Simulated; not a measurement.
**In4P: further runs on a relaxed guess**

Aim: for this structure of In4P, see whether it has a gap, which orbitals make up the states near it and how charge is shared.

Computed with an electronic-structure code (DFT PBE, scalar-relativistic, plane waves, PAW, unless a step's input says otherwise).

3 further runs of the same task are left out: 2 that didn't finish, 1 set aside as unsound or not needed. Runs told in other sessions of the task aren't counted.

### Step 1. The starting structure

Symmetry: Pm-3m, No. 221, cubic system. The conventional cell has a = 5.282 Å, b = 5.282 Å, c = 5.282 Å, α = 90.00°, β = 90.00°, γ = 90.00°. In (site symmetry m-3m) has 12 In at 3.74 Å in its first shell of neighbours. In (site symmetry 4/mmm) is surrounded by 2 P at 2.64 Å. P (site symmetry m-3m) is surrounded by 6 In at 2.64 Å.

Coordinates:

```cif
data_structure
_symmetry_space_group_name_H-M 'Pm-3m'
_symmetry_Int_Tables_number 221
_cell_length_a 5.2824
_cell_length_b 5.2824
_cell_length_c 5.2824
_cell_angle_alpha 90.000
_cell_angle_beta 90.000
_cell_angle_gamma 90.000
_cell_volume 147.40
loop_
_atom_site_label
_atom_site_type_symbol
_atom_site_symmetry_multiplicity
_atom_site_Wyckoff_symbol
_atom_site_fract_x
_atom_site_fract_y
_atom_site_fract_z
_atom_site_occupancy
In1 In 1 a 0.00000 0.00000 0.00000 1
In2 In 3 c 0.50000 0.50000 0.00000 1
P1 P 1 b 0.50000 0.50000 0.50000 1
```

It is the end of an earlier relaxation with the same method, from a database cell with other species swapped in; it needn't be the stable form of this composition. At a tolerance of 0.05 Å it has space group Pm-3m (No. 221); it has 29.48 Å³/atom, an uncorrected energy of +0.26 eV/atom over the elements.

### Step 2. Bands, states and charges

Contents of input.yaml:

```yaml
crystal:
  lattice:
    - [5.2824407519, 0.0, 0.0]
    - [0.0, 5.2824407519, 0.0]
    - [0.0, 0.0, 5.2824407519]
  atoms:
    - { symbol: In, position: [0.0, 0.0, 0.0] }
    - { symbol: In, position: [0.5, 0.5, 0.0] }
    - { symbol: In, position: [0.5, 0.0, 0.5] }
    - { symbol: In, position: [0.0, 0.5, 0.5] }
    - { symbol: P, position: [0.5, 0.5, 0.5] }
basis:
  ecutwfc: 420
kpoints:
  mp_grid: { grid: [8, 8, 8] }
  band_path:
    path:
      - [[0.0, 0.0, 0.0], [0.0, 0.5, 0.0], [0.5, 0.5, 0.0], [0.0, 0.0, 0.0], [0.5, 0.5, 0.5], [0.0, 0.5, 0.0]]
      - [[0.5, 0.5, 0.5], [0.5, 0.5, 0.0]]
    npoints: 14
hamiltonian:
  xc: pbe
scf:
  occupations: { method: gaussian, width: 0.1 }
  n_extra_bands: 12
output:
  forces: true
  stress: true
  eigenvalues: true
  populations: true
  dos: { projected: true, de: 0.02, nscf_kmesh: { grid: [10, 10, 10] } }
  bader: true
  write_density: true
  write_potential: true
  elf: true
  volumetric_format: npy
```

Launch:

```bash
$ dft run input.yaml --threads 1 --pin off --max-ram 2560MiB --backend cpu --events-out ev --progress --plain --runs-dir out
```

Output:

```text
Warning: RAYON_NUM_THREADS=1 ignored (pool sized by the plan → 1); use --threads N
scf.n_extra_bands = 12 over 29 filled bands (N_el = 57.0): the run solves 41 bands
Engine: dft, x86_64-unknown-linux-gnu
Pseudopotentials: kind: paw
Pseudopotential: In, paw, valence charge 13, recommended cutoff 420 eV (normal), In.paw
Pseudopotential: P, paw, valence charge 5, recommended cutoff 420 eV (normal), P.paw
Functional definition: PBE
  parameter kappa = 0.804
  parameter beta = 0.06672455060314922
  exchange = pbe_x(kappa = kappa, mu = beta*pi^2/3)
  correlation = pbe_c(beta = beta)
Crystal: 5 atoms, lattice volume = 147.402 Å³
Basis set: ecut = 420 eV, 2897 PW (Γ), exchange–correlation on 72×72×72 points (8 copies of the dense FFT grid, shifted against one another)
Bands: 41, of which v1, the nominal top of the filled ones, is band 29 counted from 1 (28 counted from 0)
Symmetry: 48 space group operations
Space group: Pm-3m (ITA 221), of the structure as read, at distance tolerance 5.3e-5 Å
k-points: 35 of 512
Non-local potential: In, projectors of the file, l = 0: 2, l = 1: 2, l = 2: 2, l = 3: 2
Non-local potential: P, projectors of the file, l = 0: 2, l = 1: 2, l = 2: 2
PAW form: soft (Blöchl's): semilocal exchange-correlation on the pseudo side does not see the compensation charge
PAW one-centre angular grid: In, 590 points (default); XC on 64 Gauss nodes
PAW one-centre angular grid: P, 110 points (default); XC on 64 Gauss nodes
Initial density: superposition of atomic densities (neutral atoms: chi_scale 0, normalization atom), corrected by the library's trained network
Initial wavefunctions: pseudopotential atomic-orbital guess
Functional: x = pbe(κ = 0.804, μ = 0.2195149727645171), c = pbe(β = 0.06672455060314922)
SCF iter   1: F=—  HF=-23145.747280 eV  |F-HF|=—  |Δ(HF+E_count)|=         —  Δρ=2.33e-3  dr2=2.02e-2  ethr=1.77e-3  ⟨swp⟩=7.5  Hψ=6559  notcnv=0  defer=47
preconditioner: auto → Kerker (q_TF=auto, 2.329 Å⁻¹)  [metal: Δε(μ)=0.013 eV  Ē_g=15.614 eV  σ=0.100 eV  W_gap=0.08  n_scr=26 (ndim 8)  ℏωp=23.1 eV  f_vac=0.000  D(μ)=2.17/eV (n_scr^D=6)]
SCF iter   2: F=—  HF=-23145.741049 eV  |F-HF|=—  |Δ(HF+E_count)|=   6.23e-3  Δρ=1.05e-3  dr2=4.91e-3  ethr=3.54e-5  ⟨swp⟩=2.3  Hψ=2263  notcnv=0  defer=53
SCF iter   3: F=—  HF=-23145.739957 eV  |F-HF|=—  |Δ(HF+E_count)|=   1.09e-3  Δρ=4.98e-4  dr2=6.48e-4  ethr=8.62e-6  ⟨swp⟩=2.1  Hψ=1495  notcnv=0  defer=53
SCF iter   4: F=—  HF=-23145.739842 eV  |F-HF|=—  |Δ(HF+E_count)|=   1.15e-4  Δρ=1.84e-4  dr2=1.07e-4  ethr=1.14e-6  ⟨swp⟩=2.9  Hψ=2227  notcnv=0  defer=53
SCF iter   5: F=—  HF=-23145.739838 eV  |F-HF|=—  |Δ(HF+E_count)|=   4.50e-6  Δρ=7.46e-5  dr2=1.03e-5  ethr=1.88e-7  ⟨swp⟩=2.3  Hψ=1684  notcnv=0  defer=53
SCF iter   6: F=—  HF=-23145.739805 eV  |F-HF|=—  |Δ(HF+E_count)|=   3.29e-5  Δρ=1.37e-5  dr2=3.57e-7  ethr=1.81e-8  ⟨swp⟩=2.0  Hψ=2211  notcnv=0  defer=53
SCF iter   7: F=-23145.739805 eV  HF=-23145.739805 eV  |F-HF|=1.82e-8  |Δ(HF+E_count)|=   8.23e-8  Δρ=4.72e-6  dr2=3.45e-8  ethr=1.75e-10  ⟨swp⟩=15.9  Hψ=10867  notcnv=0
SCF 1 converged in 7 iterations: F = -23145.739805 eV  dr2 = 3.45e-8
NSCF: frozen V_eff on 86 k-points
NSCF: frozen V_eff on 56 k-points
SCF converged after 7 iterations
Free energy (F): -23145.739805 eV
Harris-Foulkes:  -23145.739805 eV  (|F-HF|=1.82e-8)
Internal energy: -23145.729188 eV  (E = F + TS)
E sigma→0 (E₀):  -23145.734497 eV
Entropy (-TS):   -0.010617 eV (-2.123 meV/atom)
Fermi energy:    7.752126 eV
--- Per-component energies (eV) ---
  E_band       = -220.235306
  E_kinetic    = 1031.292317
  E_local      = -5032.347663  (includes V_loc(G=0)·N_el)
  E_nonlocal   = 1499.024446
  E_hartree    = 1970.853531
  E_xc         = -922.424045
  E_vxc        = -456.502312  (∫ρ·V_xc dr)
  E_paw        = -17178.010590  (= ΣΔE_a)
  E_vpaw       = -1203.400811  (= ΣTr[D̂ρ^β])
  E_aug_tail   = 0.000106  (compensation charges beyond the density's cutoff)
  E_ewald      = -4514.117290
  E_smearing   = -0.010617  (= −TS)
  E_closure    = 0.000000  (closes the sum)
  Σ components = -23145.739805   (vs F -23145.739805, Δ=0.00e0)
--- Forces (eV/Å), atoms counted from 1 ---
  atom   1  In    -0.00000000    -0.00000000     0.00000000
  atom   2  In     0.00000000     0.00000000     0.00000000
  atom   3  In     0.00000000    -0.00000000     0.00000000
  atom   4  In     0.00000000    -0.00000000     0.00000000
  atom   5  P      0.00000000    -0.00000000     0.00000000
  max |Σ_I F_I| component: 2.27e-28 eV/Å
--- Stress (GPa, compression-positive) ---
       -0.003072       0.000000       0.000000
       -0.000000      -0.003072       0.000000
       -0.000000       0.000000      -0.003072
  P = ⅓ Tr σ = -0.0031 GPa (-0.031 kbar)
--- Band table (eV; the first three rows and the last of 35) ---
  k-point 0: bands = ["-7.5229", "-7.0302", "-7.0302", "-7.0302", "-6.9682", "-6.9682", "-6.9452", "-6.9452", "-6.9363", "-6.9363", "-6.9363", "-6.8454", "-6.8092", "-6.8092", "-6.8092", "-6.7325", "-6.7325", "-6.7130", "-6.7130", "-6.7130", "-3.4995", "2.0526", "3.2729", "3.2729", "3.2729", "4.2449", "4.2449", "6.6745", "8.2068", "8.2068", "8.2068", "10.6938", "10.6938", "10.6938", "12.7539", "12.7539", "12.7539", "13.1871", "13.1871", "14.0674", "14.0674"]
  k-point 1: bands = ["-7.5016", "-7.0280", "-7.0226", "-7.0226", "-6.9682", "-6.9640", "-6.9519", "-6.9442", "-6.9384", "-6.9325", "-6.9325", "-6.8487", "-6.8177", "-6.8177", "-6.8092", "-6.7342", "-6.7338", "-6.7182", "-6.7182", "-6.7130", "-3.4896", "1.7697", "3.0406", "3.3185", "3.3185", "4.2708", "4.9560", "6.2904", "8.1515", "8.1515", "8.7171", "10.2819", "10.4257", "10.4257", "12.8029", "13.2794", "13.3168", "13.3168", "13.6984", "13.6984", "13.8167"]
  k-point 2: bands = ["-7.4457", "-7.0221", "-7.0008", "-7.0008", "-6.9855", "-6.9552", "-6.9531", "-6.9441", "-6.9413", "-6.9228", "-6.9228", "-6.8580", "-6.8418", "-6.8418", "-6.8092", "-6.7384", "-6.7368", "-6.7314", "-6.7314", "-6.7132", "-3.4645", "1.1772", "3.0854", "3.4357", "3.4357", "4.3367", "5.1204", "6.7681", "7.9549", "7.9549", "9.5699", "9.6129", "10.1628", "10.1628", "12.8777", "12.9389", "12.9601", "12.9601", "14.2163", "14.4906", "14.4906"]
  k-point 34: bands = ["-7.0867", "-7.0867", "-7.0867", "-6.9725", "-6.9589", "-6.9589", "-6.9589", "-6.9236", "-6.9236", "-6.9236", "-6.9140", "-6.9140", "-6.8327", "-6.8327", "-6.8327", "-6.7381", "-6.7381", "-6.7381", "-6.7235", "-6.7235", "-3.5246", "1.6598", "1.6598", "1.6598", "3.4546", "5.2412", "5.2412", "5.2412", "9.7169", "9.7169", "9.7169", "11.1845", "11.1845", "11.4076", "13.0379", "13.0379", "13.0379", "13.7193", "13.7193", "13.7193", "16.6072"]
--- Löwdin populations: 5 sites ---
  site symbol       q [e]
     0     In     13.0579
     1     In     12.9053
     2     In     12.9053
     3     In     12.9053
     4      P      5.0876
  spilling = 0.002432 (of n_electrons = 57.000000)
--- Bader charges: 5 sites ---
  site symbol  charge [e]  shift [e]
     0     In     -0.1175     0.0000
     1     In      0.3050     0.0005
     2     In      0.3050     0.0005
     3     In      0.3050     0.0005
     4      P     -0.7974     0.0015
  estimated error of the sums over rays = 3.2e-4 e
```

It took 2.7 min on 1 thread of Intel Xeon at 2.50GHz (Skylake/Cascade Lake), shared host; peak memory 0.58 GiB.

Site by site:

| atom | Löwdin electrons | Bader charge (e) | Bader volume (Å³) |
| --- | --- | --- | --- |
| In1 | 13.06 | -0.12 | 38.0 |
| In2 | 12.91 | +0.30 | 29.2 |
| In3 | 12.91 | +0.30 | 29.2 |
| In4 | 12.91 | +0.30 | 29.2 |
| P5 | 5.09 | -0.80 | 21.7 |

bands.tsv at the labelled points (eV, zero at the Fermi level; the bands nearest the Fermi level):

```
point  band 25  band 26  band 27  band 28  band 29  band 30  band 31  band 32
    Γ    -4.48    -3.51    -3.51    -1.08     0.46     0.46     0.46     2.94
    X    -4.06    -3.74    -3.31    -0.19    -0.19     1.19     1.87     2.53
    M    -3.84    -3.39    -0.13    -0.13     0.36     1.00     1.00     1.55
    Γ    -4.48    -3.51    -3.51    -1.08     0.46     0.46     0.46     2.94
    R    -4.30    -2.51    -2.51    -2.51     1.97     1.97     1.97     3.43
    X    -4.06    -3.74    -3.31    -0.19    -0.19     1.19     1.87     2.53
    R    -4.30    -2.51    -2.51    -2.51     1.97     1.97     1.97     3.43
    M    -3.84    -3.39    -0.13    -0.13     0.36     1.00     1.00     1.55
```

Counts of states by energy window (eV from the Fermi level), total and by projection:

```
from  to  total  In 5s  In 5p  P 3p
  -7  -6   2.36   1.05   0.61  0.62
  -6  -5   1.98   0.83   0.41  0.67
  -5  -4   2.62   1.13   0.65  0.78
  -4  -3   1.44   0.75   0.25  0.38
  -3  -2   1.48   0.71   0.38  0.27
  -2  -1   2.17   0.54   1.16  0.33
  -1   0   2.71   0.44   1.71  0.44
   0   1   2.93   0.49   1.96  0.36
   1   2   2.75   0.59   1.54  0.44
   2   3   3.24   0.37   2.47  0.19
   3   4   3.05   0.19   2.45  0.09
   4   5   3.07   0.21   2.29  0.15
   5   6   3.74   0.11   2.37  0.14
```

A further 42 or so states lie below the table's range.

Density in a lattice plane of the grid's cell (edges 5.28 and 5.28 Å, at 0.500 of the third edge), which holds In and P.

Values in e/Å³, 12 rows by 12 columns:
```
 0.04  0.04  0.06  0.13  0.51  2.96  5.75  2.96  0.51  0.13  0.06  0.04
 0.06  0.06  0.06  0.09  0.22  0.59  0.95  0.59  0.22  0.09  0.06  0.06
 0.15  0.13  0.09  0.09  0.16  0.29  0.37  0.29  0.16  0.09  0.09  0.13
 0.82  0.51  0.22  0.16  0.25  0.47  0.60  0.47  0.25  0.16  0.22  0.51
 5.90  2.96  0.59  0.29  0.47  0.66  0.51  0.66  0.47  0.29  0.59  2.96
11.97  5.75  0.95  0.37  0.60  0.51  0.08  0.51  0.60  0.37  0.95  5.75
 5.90  2.96  0.59  0.29  0.47  0.66  0.51  0.66  0.47  0.29  0.59  2.96
 0.82  0.51  0.22  0.16  0.25  0.47  0.60  0.47  0.25  0.16  0.22  0.51
 0.15  0.13  0.09  0.09  0.16  0.29  0.37  0.29  0.16  0.09  0.09  0.13
 0.06  0.06  0.06  0.09  0.22  0.59  0.95  0.59  0.22  0.09  0.06  0.06
 0.04  0.04  0.06  0.13  0.51  2.96  5.75  2.96  0.51  0.13  0.06  0.04
 0.03  0.04  0.06  0.15  0.82  5.90 11.97  5.90  0.82  0.15  0.06  0.04
```
Columns run along the first of these edges and rows up along the second, over one cell in 12 and 12 even steps from the bottom left corner. Atoms in the plane (fractional): In at (0.50, 0.00), In at (0.00, 0.50), P at (0.50, 0.50).

ELF in the same plane.

Values, 12 rows by 12 columns:
```
0.16 0.16 0.19 0.26 0.28 0.17 0.05 0.17 0.28 0.26 0.19 0.16
0.23 0.19 0.16 0.20 0.24 0.26 0.26 0.26 0.24 0.20 0.16 0.19
0.26 0.26 0.20 0.18 0.30 0.43 0.46 0.43 0.30 0.18 0.20 0.26
0.30 0.28 0.24 0.30 0.57 0.78 0.82 0.78 0.57 0.30 0.24 0.28
0.05 0.17 0.26 0.43 0.78 0.65 0.32 0.65 0.78 0.43 0.26 0.17
0.01 0.05 0.26 0.46 0.82 0.32 0.00 0.32 0.82 0.46 0.26 0.05
0.05 0.17 0.26 0.43 0.78 0.65 0.32 0.65 0.78 0.43 0.26 0.17
0.30 0.28 0.24 0.30 0.57 0.78 0.82 0.78 0.57 0.30 0.24 0.28
0.26 0.26 0.20 0.18 0.30 0.43 0.46 0.43 0.30 0.18 0.20 0.26
0.23 0.19 0.16 0.20 0.24 0.26 0.26 0.26 0.24 0.20 0.16 0.19
0.16 0.16 0.19 0.26 0.28 0.17 0.05 0.17 0.28 0.26 0.19 0.16
0.14 0.16 0.23 0.26 0.30 0.05 0.01 0.05 0.30 0.26 0.23 0.16
```
Columns run along the first of these edges and rows up along the second, over one cell in 12 and 12 even steps from the bottom left corner. Atoms in the plane (fractional): In at (0.50, 0.00), In at (0.00, 0.50), P at (0.50, 0.50).

Both are smooth fields of the valence electrons: close to the nuclei they are not physical.

Outside the cores ELF peaks at 0.82 in the shell around P, 0.9 Å from P.

### Step 3. Changed: occupations.method tetrahedron, chi_scale 0.0, n_extra_bands 32, width left out

Contents of input.yaml:

```yaml
crystal:
  lattice:
    - [5.2824407519, 0.0, 0.0]
    - [0.0, 5.2824407519, 0.0]
    - [0.0, 0.0, 5.2824407519]
  atoms:
    - { symbol: In, position: [0.0, 0.0, 0.0] }
    - { symbol: In, position: [0.5, 0.5, 0.0] }
    - { symbol: In, position: [0.5, 0.0, 0.5] }
    - { symbol: In, position: [0.0, 0.5, 0.5] }
    - { symbol: P, position: [0.5, 0.5, 0.5] }
basis:
  ecutwfc: 420
kpoints:
  mp_grid: { grid: [8, 8, 8] }
hamiltonian:
  xc: pbe
scf:
  occupations: { method: tetrahedron }
  initial_density: { chi_scale: 0.0 }
  n_extra_bands: 32
output:
  forces: true
  eigenvalues: true
  stress: true
```

Launch:

```bash
$ dft run input.yaml --threads 1 --pin off --max-ram 2560MiB --backend cpu --events-out ev --progress --plain --runs-dir out
```

Output, shortened:

```text
Warning: output.forces, output.stress, relax.cell or npt_langevin: where a Kohn–Sham band that disperses or a degenerate level is filled in part under the method tetrahedron, the forces or the stress that this run publishes need not agree with its energy (scf.occupations.method in the [...]
Warning: RAYON_NUM_THREADS=1 ignored (pool sized by the plan → 1); use --threads N
scf.n_extra_bands = 32 over 29 filled bands (N_el = 57.0): the run solves 61 bands
[...]
Pseudopotentials: kind: paw
Pseudopotential: In, paw, valence charge 13, recommended cutoff 420 eV (normal), In.paw
Pseudopotential: P, paw, valence charge 5, recommended cutoff 420 eV (normal), P.paw
Functional definition: PBE
[...]
Crystal: 5 atoms, lattice volume = 147.402 Å³
Basis set: ecut = 420 eV, 2897 PW (Γ), exchange–correlation on 72×72×72 points (8 copies of the dense FFT grid, shifted against one another)
Bands: 61, of which v1, the nominal top of the filled ones, is band 29 counted from 1 (28 counted from 0)
Symmetry: 48 space group operations
[...]
SCF iter   8: F=-23145.724084 eV  HF=-23145.724084 eV  |F-HF|=4.55e-9  |Δ(HF+E_count)|=   4.45e-6  Δρ=5.92e-6  dr2=8.90e-8  ethr=1.75e-10  ⟨swp⟩=11.9  Hψ=13527  notcnv=0
[...]
SCF converged after 8 iterations
Stability not checked: this state was not tested for a lower state beside it, because cold or Methfessel-Paxton smearing, or corrected tetrahedra, fill the levels in a way that the test cannot read (fill_not_monotonic; see scf.lower_state_search)
Free energy (F): -23145.724084 eV
[...]
E sigma→0 (E₀):  -23145.724084 eV
Entropy (-TS):   -0.000024 eV (-0.005 meV/atom)
Fermi energy:    7.769497 eV
[...]
--- Forces (eV/Å), atoms counted from 1 ---
  atom   1  In    -0.00000000     0.00000000    -0.00000000
  atom   2  In     0.00000000    -0.00000000     0.00000000
  atom   3  In     0.00000000    -0.00000000    -0.00000000
  atom   4  In     0.00000000    -0.00000000     0.00000000
  atom   5  P      0.00000000    -0.00000000     0.00000000
[...]
--- Stress (GPa, compression-positive) ---
        0.126579       0.000000       0.000000
        0.000000       0.126579       0.000000
        0.000000       0.000000       0.126579
  P = ⅓ Tr σ = 0.1266 GPa (1.266 kbar)
--- Band table (eV; the first three rows and the last of 35) ---
[...]
```

Run time: 27 s. Hardware: 1 thread of Intel Xeon at 2.50GHz (Skylake/Cascade Lake), shared host; peak memory 0.53 GiB.

| run | ending | energy change | pressure (GPa) | gap (eV) | force (eV/Å) | cycles | time |
| --- | --- | --- | --- | --- | --- | --- | --- |
| step 2 | converged | 0 | 0.0 | 0.00 | 0.00 | 7 | 2.7 min |
| variant | converged | +2.1 meV/atom (σ→0) | 0.1 | 0.00 | 0.00 | 8 | 27 s |

Changing the smearing, start and band count moves the energy by +2.1 meV/atom (σ→0 values).

### Step 4. Results

```
                 quantity                         value
                      gap                  none (metal)
states at the Fermi level          2.29 per eV per cell
            Bader charges  In -0.12 to +0.30, P -0.80 e
```

**Reading.** There is no gap at this level. Of the projected weight within 0.25 eV of the Fermi level, the largest part is In 5p (64 %) and In 5s (19 %). Bader charges reach 0.8 e, so charge transfer in this metal is moderate.
